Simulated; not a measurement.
# Ionising dysprosium step by step, Dy to Dy²¹⁺

Aim: the successive ionisation energies of dysprosium, each ion in the ground configuration that NIST lists, set against the tabulated values. The LB94 potential has no energy functional, so minus the highest eigenvalue is the estimate.

Program: a radial shooting solver on a logarithmic mesh, Libxc functionals. Level of theory: non-relativistic Kohn-Sham, LB94 model potential, spin-polarised, spherical densities, point nucleus; open shells are filled with parallel spins first. These are calculated values, not measurements, unless marked.

## 1. The atom as given

* element: dysprosium (Z = 66)
* charges: 0 to 21
* first configuration: [Xe] 4f10 6s2
* last configuration: [Kr] 4d9

Outer shells as boxes (Hund's rule):

Dy
```
[Xe] core
4f [↑↓][↑↓][↑↓][↑ ][↑ ][↑ ][↑ ]
6s [↑↓]
```

Dy²¹⁺
```
[Kr] core
4d [↑↓][↑↓][↑↓][↑↓][↑ ]
```

LB94 adds a gradient term to the LDA potential that gives it a −1/r tail. It is a model potential with no energy functional, so Etot and Exc are not given.

## 2. Dy, [Xe] 4f10 6s2

The run's settings:

```text
Z 66
configuration [Xe] 4f10 6s2
relativity non-relativistic
functional lda,pw
model_potential LB94
spin polarised
nucleus point
```

## 3. Dy⁺, [Xe] 4f10 6s1

The run's settings:

```text
Z 66
configuration [Xe] 4f10 6s1
relativity non-relativistic
functional lda,pw
model_potential LB94
spin polarised
nucleus point
```

## 4. Dy²⁺, [Xe] 4f10

The run's settings:

```text
Z 66
configuration [Xe] 4f10
relativity non-relativistic
functional lda,pw
model_potential LB94
spin polarised
nucleus point
```

## 5. Dy³⁺, [Xe] 4f9

The run's settings:

```text
Z 66
configuration [Xe] 4f9 6s0 5d0
relativity non-relativistic
functional lda,pw
model_potential LB94
spin polarised
nucleus point
```

## 6. Dy⁴⁺, [Xe] 4f8

The run's settings:

```text
Z 66
configuration [Xe] 4f8
relativity non-relativistic
functional lda,pw
model_potential LB94
spin polarised
nucleus point
```

## 7. Dy⁵⁺, [Kr] 4d10 4f8 5s2 5p5

The run's settings:

```text
Z 66
configuration [Kr] 4d10 4f8 5s2 5p5
relativity non-relativistic
functional lda,pw
model_potential LB94
spin polarised
nucleus point
```

## 8. Dy⁶⁺, [Kr] 4d10 4f8 5s2 5p4

The run's settings:

```text
Z 66
configuration [Kr] 4d10 4f8 5s2 5p4
relativity non-relativistic
functional lda,pw
model_potential LB94
spin polarised
nucleus point
```

## 9. Dy⁷⁺, [Kr] 4d10 4f9 5s2 5p2

The run's settings:

```text
Z 66
configuration [Kr] 4d10 4f9 5s2 5p2
relativity non-relativistic
functional lda,pw
model_potential LB94
spin polarised
nucleus point
```

## 10. Dy⁸⁺, [Kr] 4d10 4f8 5s2 5p2

The run's settings:

```text
Z 66
configuration [Kr] 4d10 4f8 5s2 5p2
relativity non-relativistic
functional lda,pw
model_potential LB94
spin polarised
nucleus point
```

## 11. Dy⁹⁺, [Kr] 4d10 4f8 5s2 5p1

The run's settings:

```text
Z 66
configuration [Kr] 4d10 4f8 5s2 5p1 6s0 5d0
relativity non-relativistic
functional lda,pw
model_potential LB94
spin polarised
nucleus point
```

## 12. Dy¹⁰⁺, [Kr] 4d10 4f8 5s2

The run's settings:

```text
Z 66
configuration [Kr] 4d10 4f8 5s2
relativity non-relativistic
functional lda,pw
model_potential LB94
spin polarised
nucleus point
```

## 13. Dy¹¹⁺, [Kr] 4d10 4f7 5s2

The run's settings:

```text
Z 66
configuration [Kr] 4d10 4f7 5s2 5p0 6s0
relativity non-relativistic
functional lda,pw
model_potential LB94
spin polarised
nucleus point
```

## 14. Dy¹²⁺, [Kr] 4d10 4f6 5s2

The run's settings:

```text
Z 66
configuration [Kr] 4d10 4f6 5s2 5p0 6s0
relativity non-relativistic
functional lda,pw
model_potential LB94
spin polarised
nucleus point
```

## 15. Dy¹³⁺, [Kr] 4d10 4f6 5s1

The run's settings:

```text
Z 66
configuration [Kr] 4d10 4f6 5s1
relativity non-relativistic
functional lda,pw
model_potential LB94
spin polarised
nucleus point
```

## 16. Dy¹⁴⁺, [Kr] 4d10 4f4 5s2

The run's settings:

```text
Z 66
configuration [Kr] 4d10 4f4 5s2
relativity non-relativistic
functional lda,pw
model_potential LB94
spin polarised
nucleus point
```

## 17. Dy¹⁵⁺, [Kr] 4d10 4f5

The run's settings:

```text
Z 66
configuration [Kr] 4d10 4f5 5s0 5p0
relativity non-relativistic
functional lda,pw
model_potential LB94
spin polarised
nucleus point
```

## 18. Dy¹⁶⁺, [Kr] 4d10 4f4

The run's settings:

```text
Z 66
configuration [Kr] 4d10 4f4
relativity non-relativistic
functional lda,pw
model_potential LB94
spin polarised
nucleus point
```

## 19. Dy¹⁷⁺, [Kr] 4d10 4f3

The run's settings:

```text
Z 66
configuration [Kr] 4d10 4f3
relativity non-relativistic
functional lda,pw
model_potential LB94
spin polarised
nucleus point
```

## 20. Dy¹⁸⁺, [Kr] 4d10 4f2

The run's settings:

```text
Z 66
configuration [Kr] 4d10 4f2
relativity non-relativistic
functional lda,pw
model_potential LB94
spin polarised
nucleus point
```

## 21. Dy¹⁹⁺, [Kr] 4d10 4f1

The run's settings:

```text
Z 66
configuration [Kr] 4d10 4f1
relativity non-relativistic
functional lda,pw
model_potential LB94
spin polarised
nucleus point
```

## 22. Dy²⁰⁺, [Kr] 4d10

The run's settings:

```text
Z 66
configuration [Kr] 4d10 5s0 5p0
relativity non-relativistic
functional lda,pw
model_potential LB94
spin polarised
nucleus point
```

## 23. Dy²¹⁺, [Kr] 4d9

The run's settings:

```text
Z 66
configuration [Kr] 4d9 5s0 5p0
relativity non-relativistic
functional lda,pw
model_potential LB94
spin polarised
nucleus point
```

**Question.** What will these runs give? Wanted: for each run, species; configuration; −ε(HOMO); NIST; error.

The runs gave:

```tsv
species	configuration	−ε(HOMO) (eV)	NIST (eV)	error (%)
Dy	[Xe] 4f10 6s2	6.155	5.939 (exp.)	+3.6
Dy⁺	[Xe] 4f10 6s1	12.073	11.65 (semi-emp.)	+3.7
Dy²⁺	[Xe] 4f10	28.001	22.89 (semi-emp.)	+22.3
Dy³⁺	[Xe] 4f9	47.143	41.2 (semi-emp.)	+14.3
Dy⁴⁺	[Xe] 4f8	68.569	62.1 (semi-emp.)	+10.4
Dy⁵⁺	[Kr] 4d10 4f8 5s2 5p5	85.498	93 (theory)	-8.1
Dy⁶⁺	[Kr] 4d10 4f8 5s2 5p4	103.27	110 (theory)	-6.1
Dy⁷⁺	[Kr] 4d10 4f9 5s2 5p2	115.66	127 (theory)	-8.9
Dy⁸⁺	[Kr] 4d10 4f8 5s2 5p2	141.08	152 (theory)	-7.2
Dy⁹⁺	[Kr] 4d10 4f8 5s2 5p1	159.09	170 (theory)	-6.4
Dy¹⁰⁺	[Kr] 4d10 4f8 5s2	181.49	192 (theory)	-5.5
Dy¹¹⁺	[Kr] 4d10 4f7 5s2	215.31	224 (theory)	-3.9
Dy¹²⁺	[Kr] 4d10 4f6 5s2	240.83	259 (theory)	-7.0
Dy¹³⁺	[Kr] 4d10 4f6 5s1	264.73	279 (theory)	-5.1
Dy¹⁴⁺	[Kr] 4d10 4f4 5s2	288.64	300 (theory)	-3.8
Dy¹⁵⁺	[Kr] 4d10 4f5	327.67	332 (theory)	-1.3
Dy¹⁶⁺	[Kr] 4d10 4f4	362.52	366 (theory)	-1.0
Dy¹⁷⁺	[Kr] 4d10 4f3	398.61	399 (theory)	-0.1
Dy¹⁸⁺	[Kr] 4d10 4f2	435.91	431 (theory)	+1.1
Dy¹⁹⁺	[Kr] 4d10 4f1	474.38	465 (theory)	+2.0
Dy²⁰⁺	[Kr] 4d10	667.93	664 (theory)	+0.6
Dy²¹⁺	[Kr] 4d9	707.75	702 (theory)	+0.8
```

**Reading.** Reference values: NIST Atomic Spectra Database (exp. measured, semi-emp. semi-empirical, theory a theoretical value adopted there). Per unit of the charge left behind, the cost jumps most at Dy²⁺ ([Xe] 4f10): from 12.073 to 28.001 eV. There the highest level belongs to another shell. The eigenvalue estimates miss the measured or semi-empirical entries by +10.9 % in the signed mean; the largest miss is +22.3 % (Dy²⁺). Relativity is left out here, which matters for elements this heavy. Open shells are spherical and high-spin; term and fine-structure splittings are not resolved.

**Sources of the measured values.**

From NIST Atomic Spectra Database: ionisation energy of Dy 5.93906 eV.

Cost: 22 timed runs behind this took 0.11 to 2.5 s of wall time each (median 0.15 s), on one thread (processor not recorded).
